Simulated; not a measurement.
# Cs2PtC2: energies, forces and stress near the listed structure

How do energy, forces, pressure and gap of Cs2PtC2 change under further strains and shifts, swapped elements, other functionals? Each case is one self-consistent run.

Method: DFT PBE, scalar-relativistic, plane waves, PAW.

1 further run of the same task is left out (it didn't finish).

### Step 1. The structure to begin with

Symmetry: P-3m1, No. 164, trigonal system. The conventional cell has a = 5.630 Å, b = 5.630 Å, c = 5.229 Å, α = 90.00°, β = 90.00°, γ = 120.00°. Cs (site symmetry 3m) has 6 C at 3.30 to 3.74 Å and 3 Pt at 3.54 Å as nearest neighbours. Pt (site symmetry -3m) has 2 C at 1.98 Å as nearest neighbours. C (site symmetry 3m) has 1 C at 1.26 Å as nearest neighbours.

Coordinates:

```cif
data_structure
_symmetry_space_group_name_H-M 'P 1'
_symmetry_Int_Tables_number 1
_cell_length_a 5.6301
_cell_length_b 5.6301
_cell_length_c 5.2294
_cell_angle_alpha 90.000
_cell_angle_beta 90.000
_cell_angle_gamma 120.000
_cell_volume 143.55
loop_
_atom_site_label
_atom_site_type_symbol
_atom_site_fract_x
_atom_site_fract_y
_atom_site_fract_z
_atom_site_occupancy
Cs1 Cs 0.33333 0.66667 0.26830 1
Cs2 Cs 0.66667 0.33333 0.73170 1
Pt1 Pt 0.00000 0.00000 0.00000 1
C1 C 0.00000 0.00000 0.37950 1
C2 C 0.00000 0.00000 0.62050 1
```

The structure comes from the Crystallography Open Database.

### Step 2. A distortion of lower symmetry

Against the listed cell: strain xx, yy, zz, yz, xz, xy = +1.9, +2.3, +1.1, +0.6, +1.0, -0.4 %; atoms moved by 0.25 Å root mean square, at most 0.29 Å.

input.yaml reads:

```yaml
crystal:
  lattice:
    - [5.7352704331, -0.0220699926, 0.0563010016]
    - [-2.8867483908, 4.9999635491, -1.70785e-05]
    - [0.052294, 0.030173638, 5.289067454]
  atoms:
    - { symbol: Cs, position: [0.3510419237, 0.6356110309, 0.2892204174] }
    - { symbol: Cs, position: [0.6489580763, 0.2845691071, 0.7107795826] }
    - { symbol: Pt, position: [0.0, -0.0107675485, 0.0] }
    - { symbol: C, position: [-0.0227159329, 0.0339357388, 0.3957298335] }
    - { symbol: C, position: [0.0227159329, 0.0566516718, 0.6042701665] }
basis:
  ecutwfc: 420
kpoints:
  mp_grid: { grid: [6, 6, 6] }
hamiltonian:
  xc: pbe
scf:
  occupations: { method: gaussian, width: 0.02 }
output:
  forces: true
  stress: true
  eigenvalues: true
```

Launch:

```sh
dft run input.yaml --threads 1 --pin off --max-ram 1331MiB --backend cpu --events-out ev --progress --plain --runs-dir out
```

What it wrote, shortened:

```text
Warning: 1 symmetry operations that the atoms keep within the bar at which the run's group was sought (crystal.symmetry.tolerance 1.0e-5, or twice it) were not taken beside the 1 unitary ones that the detection took (of a slab, those that keep its plane). If the more symmetric cell is [...]
Warning: RAYON_NUM_THREADS=1 ignored (pool sized by the plan → 1); use --threads N
[...]
Pseudopotentials: kind: paw
Pseudopotential: Cs, paw, valence charge 9, recommended cutoff 420 eV (normal), Cs.paw
Pseudopotential: Pt, paw, valence charge 18, recommended cutoff 420 eV (normal), Pt.paw
Pseudopotential: C, paw, valence charge 4, recommended cutoff 420 eV (normal), C.paw
Functional definition: PBE
[...]
Crystal: 5 atoms, lattice volume = 151.313 Å³
Basis set: ecut = 420 eV, 2945 PW (Γ), exchange–correlation on 80×80×72 points (8 copies of the dense FFT grid, shifted against one another)
Bands: 27, of which v1, the nominal top of the filled ones, is band 22 counted from 1 (21 counted from 0)
Symmetry: 1 space group operations
Space group: P1 (ITA 1), of the structure as read, at distance tolerance 5.3e-5 Å
k-points: 112 of 216 (time reversal used)
[...]
SCF iter   1: F=—  HF=-24365.166273 eV  |F-HF|=—  |Δ(HF+E_count)|=         —  Δρ=3.63e-3  dr2=2.44e-2  ethr=1.77e-3  ⟨swp⟩=7.5  Hψ=15705  notcnv=0
[...]
SCF iter   7: F=-24365.168206 eV  HF=-24365.168206 eV  |F-HF|=1.68e-7  |Δ(HF+E_count)|=   1.07e-6  Δρ=5.49e-6  dr2=9.13e-8  ethr=2.27e-10  ⟨swp⟩=5.0  Hψ=14283  notcnv=0
[...]
SCF converged after 7 iterations
Free energy (F): -24365.168206 eV
[...]
E sigma→0 (E₀):  -24365.168206 eV
Fermi energy:    7.129658 eV
[...]
--- Forces (eV/Å), atoms counted from 1 ---
  atom   1  Cs    -0.25515756     0.28677609    -0.25728739
  atom   2  Cs    -0.12077314     0.36436687     0.25728587
  atom   3  Pt    -0.91207341     1.57974304    -0.00002839
  atom   4  C     -1.35358087    -2.26866722   -15.54554443
  atom   5  C      2.64156017     0.03780776    15.54552983
[...]
--- Stress (GPa, compression-positive) ---
        1.214134       0.709062       3.016257
        0.709062       0.395462       1.741424
        3.016255       1.741423      11.932709
  P = ⅓ Tr σ = 4.5141 GPa (45.141 kbar)
--- Band table (eV; the first three rows and the last of 112) ---
  k-point 0: bands = ["-90.2843", "-44.8313", "-44.3773", "-44.3658", "-15.7688", "-15.5764", "-7.7242", "-2.8842", "-2.8731", "-2.7452", "-2.3729", "-2.2977", "-2.2469", "1.0291", "1.5683", "3.2774", "3.3753", "4.6808", "4.7013", "4.9788", "5.3235", "5.3348", "8.8726", "9.2159", [...]
[...]
```

It took 50 s on 1 thread of an Arm CPU, shared host; peak memory 0.6 GiB.

### Step 3. Variant: hubbard.sites [{species: Pt, l: d, u_eff: 3.0}], hubbard.double_counting fll

Edit input.yaml of step 2 so:

```diff
@@ -17,2 +17,3 @@
   xc: pbe
+  hubbard: { sites: [{ species: Pt, l: d, u_eff: 3.0 }], double_counting: fll }
 scf:
@@ -21,3 +22,3 @@
   forces: true
+  eigenvalues: true
   stress: true
-  eigenvalues: true
```

Launch:

```sh
dft run input.yaml --threads 1 --pin off --max-ram 1331MiB --backend cpu --events-out ev --progress --plain --runs-dir out
```

What it wrote, shortened:

```text
Warning: 1 symmetry operations that the atoms keep within the bar at which the run's group was sought (crystal.symmetry.tolerance 1.0e-5, or twice it) were not taken beside the 1 unitary ones that the detection took (of a slab, those that keep its plane). If the more symmetric cell is [...]
Warning: RAYON_NUM_THREADS=1 ignored (pool sized by the plan → 1); use --threads N
Cs: projections on atomic orbitals take those of the free atom [Kr 4d10] 5s2 5p6 6s1, of charge +0.00 (hamiltonian.pseudopotentials.projection_atoms); the dataset's partial waves leave at most 8.5e-6 of an orbital's norm unspanned inside its sphere
Pt: projections on atomic orbitals take those of the free atom [Kr 4d10 4f14] 5s2 5p6 5d9 6s1, of charge +0.00 (hamiltonian.pseudopotentials.projection_atoms); the dataset's partial waves leave at most 9.1e-5 of an orbital's norm unspanned inside its sphere
[...]
k-points: 112 of 216 (time reversal used)
[...]
SCF iter   1: F=—  HF=-24369.715571 eV  |F-HF|=—  |Δ(HF+E_count)|=         —  Δρ=1.15e-1  dr2=3.38e1  ethr=3.10e-3  ⟨swp⟩=7.5  Hψ=15632  notcnv=0
[...]
SCF iter  11: F=-24364.235602 eV  HF=-24364.235602 eV  |F-HF|=1.31e-9  |Δ(HF+E_count)|=   3.90e-8  Δρ=2.77e-6  dr2=1.45e-8  ethr=2.27e-10  ⟨swp⟩=14.1  Hψ=15742  notcnv=0
[...]
SCF converged after 11 iterations
Free energy (F): -24364.235602 eV
[...]
E sigma→0 (E₀):  -24364.235602 eV
Fermi energy:    6.888654 eV
[...]
--- Forces (eV/Å), atoms counted from 1 ---
  atom   1  Cs    -0.25493144     0.28825325    -0.26957643
  atom   2  Cs    -0.12217463     0.36490136     0.26958401
  atom   3  Pt    -0.85184375     1.47540371    -0.00000323
  atom   4  C     -1.35986831    -2.20411718   -14.95779647
  atom   5  C      2.58883034     0.07561357    14.95799898
[...]
--- Stress (GPa, compression-positive) ---
        1.143266       0.681191       2.911604
        0.681191       0.356853       1.681009
        2.911603       1.681009      13.075184
  P = ⅓ Tr σ = 4.8584 GPa (48.584 kbar)
--- Band table (eV; the first three rows and the last of 112) ---
[... band rows left out ...]
[...]
Occupation matrices written to <dir>
```

It took 82 s on 1 thread of an Arm CPU, shared host; peak memory 0.79 GiB.

| run | ending | energy change | pressure (GPa) | gap (eV) | force (eV/Å) | cycles | time |
| --- | --- | --- | --- | --- | --- | --- | --- |
| step 2 | converged | 0 | 4.5 | 1.54 | 15.77 | 7 | 50 s |
| variant | converged | +186.5 meV/atom (U changed: no physical gain or loss) | 4.9 | 2.08 | 15.18 | 11 | 82 s |

Changing the Hubbard U moves the energy by +186.5 meV/atom, and the pressure goes from 4.5 to 4.9 GPa, the gap on the mesh goes from 1.54 to 2.08 eV and the largest force goes from 15.77 to 15.18 eV/Å. The U term adds an energy of its own, so the shift says nothing about which run is better. U shifts the shell's levels, filled ones down and empty ones up, which widens the gap here. Cost: 11 SCF cycles against 7, 82 s against 50 s.

### Step 4. A change within a subgroup

The change: strain xx, yy, zz, yz, xz, xy = +0.3, +3.2, +7.8, -0.1, -0.2, -2.5 %; atoms moved by 0.10 Å root mean square, at most 0.16 Å.

input.yaml reads:

```yaml
crystal:
  lattice:
    - [5.6492988036, -0.138725668, -0.0109786953]
    - [-2.9447893544, 5.1005158993, 2.84407e-05]
    - [-0.01019733, -0.005856928, 5.635358322]
  atoms:
    - { symbol: Cs, position: [0.3308620947, 0.6671934776, 0.2651380916] }
    - { symbol: Cs, position: [0.6691379053, 0.3363313829, 0.7348619084] }
    - { symbol: Pt, position: [0.0, -0.0041200703, 0.0] }
    - { symbol: C, position: [-0.0247503004, -0.0120775453, 0.3982830674] }
    - { symbol: C, position: [0.0247503004, 0.0126727551, 0.6017169326] }
basis:
  ecutwfc: 420
kpoints:
  mp_grid: { grid: [6, 6, 6] }
hamiltonian:
  xc: pbe
scf:
  occupations: { method: gaussian, width: 0.02 }
output:
  forces: true
  stress: true
  eigenvalues: true
```

Launch:

```sh
dft run input.yaml --threads 1 --pin off --max-ram 1331MiB --backend cpu --events-out ev --progress --plain --runs-dir out
```

What it wrote, shortened:

```text
Warning: 1 symmetry operations that the atoms keep within the bar at which the run's group was sought (crystal.symmetry.tolerance 1.0e-5, or twice it) were not taken beside the 1 unitary ones that the detection took (of a slab, those that keep its plane). If the more symmetric cell is [...]
Warning: RAYON_NUM_THREADS=1 ignored (pool sized by the plan → 1); use --threads N
[...]
[... 5 set-up lines as earlier in the session ...]
[...]
Crystal: 5 atoms, lattice volume = 160.076 Å³
Basis set: ecut = 420 eV, 3119 PW (Γ), exchange–correlation on 80×80×80 points (8 copies of the dense FFT grid, shifted against one another)
Bands: 27, of which v1, the nominal top of the filled ones, is band 22 counted from 1 (21 counted from 0)
[... 1 set-up line as earlier in the session ...]
Space group: P1 (ITA 1), of the structure as read, at distance tolerance 5.4e-5 Å
k-points: 112 of 216 (time reversal used)
[...]
SCF iter   1: F=—  HF=-24365.556115 eV  |F-HF|=—  |Δ(HF+E_count)|=         —  Δρ=2.55e-3  dr2=1.85e-2  ethr=1.77e-3  ⟨swp⟩=7.6  Hψ=15519  notcnv=0
[...]
SCF iter   7: F=-24365.559141 eV  HF=-24365.559141 eV  |F-HF|=1.53e-7  |Δ(HF+E_count)|=   1.85e-6  Δρ=5.29e-6  dr2=9.28e-8  ethr=2.27e-10  ⟨swp⟩=5.6  Hψ=15126  notcnv=0
[...]
SCF converged after 7 iterations
Free energy (F): -24365.559141 eV
[...]
E sigma→0 (E₀):  -24365.559141 eV
Fermi energy:    6.451588 eV
[...]
--- Forces (eV/Å), atoms counted from 1 ---
  atom   1  Cs    -0.09207134    -0.06859461    -0.07458563
  atom   2  Cs     0.10546114     0.04545301     0.07458501
  atom   3  Pt    -0.08510488     0.14743290    -0.00005402
  atom   4  C     -0.72411815    -0.50097296   -10.96712481
  atom   5  C      0.79578664     0.37666295    10.96686898
[...]
--- Stress (GPa, compression-positive) ---
        0.062114       0.732495       2.359741
        0.732495      -0.783663       1.362355
        2.359740       1.362354      -0.522677
  P = ⅓ Tr σ = -0.4147 GPa (-4.147 kbar)
--- Band table (eV; the first three rows and the last of 112) ---
[... band rows left out ...]
[...]
```

It took 54 s on 1 thread of an Arm CPU, shared host; peak memory 0.62 GiB.

Sizes of the forces (eV/Å): Cs1 0.14, Cs2 0.14, Pt3 0.17, C4 11.00, C5 11.00.

### Step 5. One element swapped, cell strained: Pt → Os, first probe

The change: Os takes all sites of Pt, and lengths are scaled by 1.006 as a first guess of the size; strain xx, yy, zz, yz, xz, xy = +2.4, +2.4, +2.4, +0.0, +0.0, +0.0 %.

input.yaml reads:

```yaml
crystal:
  lattice:
    - [5.8033763037, 0.0, 0.0]
    - [-2.9016881518, 5.0258713067, 0.0]
    - [0.0, 0.0, 5.390343896]
  atoms:
    - { symbol: Cs, position: [0.3333333333, 0.6666666667, 0.2683] }
    - { symbol: Cs, position: [0.6666666667, 0.3333333333, 0.7317] }
    - { symbol: Os, position: [0.0, 0.0, 0.0] }
    - { symbol: C, position: [0.0, 0.0, 0.3795] }
    - { symbol: C, position: [0.0, 0.0, 0.6205] }
basis:
  ecutwfc: 420
kpoints:
  mp_grid: { grid: [6, 6, 4] }
hamiltonian:
  xc: pbe
scf:
  occupations: { method: gaussian, width: 0.1 }
output:
  forces: true
  stress: true
  eigenvalues: true
```

Launch:

```sh
dft run input.yaml --threads 1 --pin off --max-ram 1331MiB --backend cpu --events-out ev --progress --plain --runs-dir out
```

What it wrote, shortened:

```text
[...]
SCF converged after 10 iterations
Free energy (F): -23224.460771 eV
[...]
E sigma→0 (E₀):  -23224.420450 eV
Entropy (-TS):   -0.080642 eV (-16.128 meV/atom)
Fermi energy:    5.786131 eV
[...]
--- Forces (eV/Å), atoms counted from 1 ---
  atom   1  Cs     0.00000000     0.00000000     0.02420734
  atom   2  Cs     0.00000000    -0.00000000    -0.02420734
  atom   3  Os     0.00000000    -0.00000000     0.00000000
  atom   4  C      0.00000000     0.00000000    -2.02512317
  atom   5  C     -0.00000000    -0.00000000     2.02512317
[...]
--- Stress (GPa, compression-positive) ---
        0.535640       0.000000       0.000000
        0.000000       0.535640       0.000000
        0.000000       0.000000      -8.182530
  P = ⅓ Tr σ = -2.3704 GPa (-23.704 kbar)
--- Band table (eV; the first three rows and the last of 24) ---
  k-point 0: bands = ["-78.7915", "-38.4634", "-38.1143", "-38.1143", "-15.9504", "-15.8086", "-7.5477", "-3.0830", "-2.9432", "-2.9432", "-2.5558", "-2.5558", "-2.5197", "0.4031", "0.8269", "3.2745", "3.2745", "4.6126", "4.6353", "4.6353", "5.7763", "5.7763", "8.5236", "9.2894", [...]
[...]
```

Run time: 8.4 s. Hardware: 1 thread of an Arm CPU, shared host; peak memory 0.43 GiB.

### Step 6. One element swapped, cell strained: Pt → Os

Edit input.yaml of step 5 so:

```diff
@@ -14,3 +14,3 @@
 kpoints:
-  mp_grid: { grid: [6, 6, 4] }
+  mp_grid: { grid: [9, 9, 8] }
 hamiltonian:
@@ -23 +23,2 @@
   eigenvalues: true
+  populations: true
```

Launch:

```sh
dft run input.yaml --threads 1 --pin off --max-ram 1331MiB --backend cpu --events-out ev --progress --plain --runs-dir out
```

What it wrote, shortened:

```text
Warning: RAYON_NUM_THREADS=1 ignored (pool sized by the plan → 1); use --threads N
[...]
[... 2 set-up lines as earlier in the session ...]
Pseudopotential: Os, paw, valence charge 16, recommended cutoff 420 eV (normal), Os.paw
[... 2 set-up lines as earlier in the session ...]
[...]
Crystal: 5 atoms, lattice volume = 157.220 Å³
Basis set: ecut = 420 eV, 3055 PW (Γ), exchange–correlation on 80×80×80 points (8 copies of the dense FFT grid, shifted against one another)
Bands: 26, of which v1, the nominal top of the filled ones, is band 21 counted from 1 (20 counted from 0)
Symmetry: 12 space group operations
Space group: P-3m1 (ITA 164), of the structure as read, at distance tolerance 5.4e-5 Å
k-points: 81 of 648
[...]
SCF converged after 8 iterations
Free energy (F): -23224.509914 eV
[...]
E sigma→0 (E₀):  -23224.484509 eV
Entropy (-TS):   -0.050809 eV (-10.162 meV/atom)
Fermi energy:    6.005263 eV
[...]
--- Forces (eV/Å), atoms counted from 1 ---
  atom   1  Cs     0.00000000     0.00000000    -0.02066341
  atom   2  Cs     0.00000000    -0.00000000     0.02066341
  atom   3  Os     0.00000000     0.00000000     0.00000000
  atom   4  C      0.00000000     0.00000000    -1.99168706
  atom   5  C     -0.00000000    -0.00000000     1.99168706
[...]
--- Stress (GPa, compression-positive) ---
        0.637810       0.000000       0.000000
        0.000000       0.637810       0.000000
        0.000000       0.000000      -8.781340
  P = ⅓ Tr σ = -2.5019 GPa (-25.019 kbar)
--- Band table (eV; the first three rows and the last of 81) ---
[... band rows left out ...]
[...]
--- Löwdin populations: 5 sites ---
  site symbol       q [e]
     0     Cs      8.2377
     1     Cs      8.2377
     2     Os     16.1305
     3      C      4.5341
     4      C      4.5341
  spilling = 0.007758 (of n_electrons = 42.000000)
```

It took 31 s on 1 thread of an Arm CPU, shared host; peak memory 0.55 GiB.

Site by site:

| atom | Löwdin electrons |
| --- | --- |
| Cs1 | 8.24 |
| Cs2 | 8.24 |
| Os3 | 16.13 |
| C4 | 4.53 |
| C5 | 4.53 |

The Löwdin counts miss 0.33 of the 42 electrons, which the atomic orbitals do not span, so they are no charges.

### Step 7. Functional and cell changed: r2SCAN

The change: strain xx, yy, zz, yz, xz, xy = +5.0, +5.0, +5.0, +0.0, +0.0, +0.0 %.

input.yaml reads:

```yaml
crystal:
  lattice:
    - [5.9091842271, 0.0, 0.0]
    - [-2.9545921135, 5.1175036563, 0.0]
    - [0.0, 0.0, 5.488621358]
  atoms:
    - { symbol: Cs, position: [0.3333333333, 0.6666666667, 0.2683] }
    - { symbol: Cs, position: [0.6666666667, 0.3333333333, 0.7317] }
    - { symbol: Pt, position: [0.0, 0.0, 0.0] }
    - { symbol: C, position: [0.0, 0.0, 0.3795] }
    - { symbol: C, position: [0.0, 0.0, 0.6205] }
basis:
  ecutwfc: 500
kpoints:
  mp_grid: { grid: [6, 6, 6] }
hamiltonian:
  xc: r2scan
scf:
  occupations: { method: gaussian, width: 0.02 }
output:
  forces: true
  stress: true
  eigenvalues: true
  populations: true
```

Launch:

```sh
dft run input.yaml --threads 1 --pin off --max-ram 1331MiB --backend cpu --events-out ev --progress --plain --runs-dir out
```

What it wrote, shortened:

```text
Warning: RAYON_NUM_THREADS=1 ignored (pool sized by the plan → 1); use --threads N
[...]
[... 1 set-up line as earlier in the session ...]
Pseudopotential: Cs, paw, valence charge 9, recommended cutoff 500 eV (meta_gga), Cs.paw
Pseudopotential: Pt, paw, valence charge 18, recommended cutoff 500 eV (meta_gga), Pt.paw
Pseudopotential: C, paw, valence charge 4, recommended cutoff 500 eV (meta_gga), C.paw
Functional definition: r2SCAN
[...]
Crystal: 5 atoms, lattice volume = 165.977 Å³
Basis set: ecut = 500 eV, 4233 PW (Γ), exchange–correlation on 180×180×180 points (64 copies of the dense FFT grid, shifted against one another)
Bands: 27, of which v1, the nominal top of the filled ones, is band 22 counted from 1 (21 counted from 0)
[... 1 set-up line as earlier in the session ...]
Space group: P-3m1 (ITA 164), of the structure as read, at distance tolerance 5.5e-5 Å
k-points: 34 of 216
[...]
SCF converged after 7 iterations
Free energy (F): -24412.436506 eV
[...]
E sigma→0 (E₀):  -24412.436506 eV
Fermi energy:    6.257612 eV
[...]
--- Forces (eV/Å), atoms counted from 1 ---
  atom   1  Cs     0.00000000    -0.00000000    -0.01465337
  atom   2  Cs     0.00000000     0.00000000     0.01465337
  atom   3  Pt    -0.00000000     0.00000000     0.00000000
  atom   4  C      0.00000000    -0.00000000     2.20940805
  atom   5  C      0.00000000     0.00000000    -2.20940805
[...]
--- Stress (GPa, compression-positive) ---
       -1.872789       0.000000       0.000000
        0.000000      -1.872789      -0.000000
        0.000000      -0.000000     -12.687497
  P = ⅓ Tr σ = -5.4777 GPa (-54.777 kbar)
--- Band table (eV; the first three rows and the last of 34) ---
[... band rows left out ...]
[...]
--- Löwdin populations: 5 sites ---
  site symbol       q [e]
     0     Cs      8.2075
     1     Cs      8.2075
     2     Pt     18.2209
     3      C      4.5741
     4      C      4.5741
  spilling = 0.004906 (of n_electrons = 44.000000)
```

Wall time 30 s (1 thread of an Arm CPU, shared host); peak memory 0.86 GiB.

Per atom:

| atom | Löwdin electrons |
| --- | --- |
| Cs1 | 8.21 |
| Cs2 | 8.21 |
| Pt3 | 18.22 |
| C4 | 4.57 |
| C5 | 4.57 |

The Löwdin counts miss 0.22 of the 44 electrons, which the atomic orbitals do not span, so they are no charges.

### Step 8. All points side by side

| step | case | energy (meV/atom) | pressure (GPa) | largest force (eV/Å) | gap on the mesh (eV) |
| --- | --- | --- | --- | --- | --- |
|  | listed cell, run earlier | 0 | 1.5 | 0.80 | 1.28 |
| 2 | a distortion of lower symmetry | +328.4 | 4.5 | 15.77 | 1.54 |
| 4 | a change within a subgroup | +250.2 | -0.4 | 11.00 | 2.17 |
| 6 | one element swapped, cell strained: Pt → Os | n/a | -2.5 | 1.99 | 0.00 |
| 7 | functional and cell changed: r2SCAN | n/a | -5.5 | 2.21 | 1.56 |

Energies are counted from the listed cell, with the smearing taken to zero. Other atoms or functionals have another zero of energy (n/a). A gap of 0.00 means none on the mesh at this level.

The listed cell carries 1.5 GPa and forces up to 0.80 eV/Å at this level, so it is not this functional's equilibrium. No comparable point lies below the listed cell. The costliest is step 2, at 328 meV/atom. Among the distorted cells of the listed formula and level the largest force, 15.77 eV/Å, comes in step 2, shared by 2 atoms. Among the distorted cells of the listed formula and level the gap runs from 1.54 eV to 2.17 eV. Spin-orbit coupling is left out, which matters for the bands of Os, Pt. 
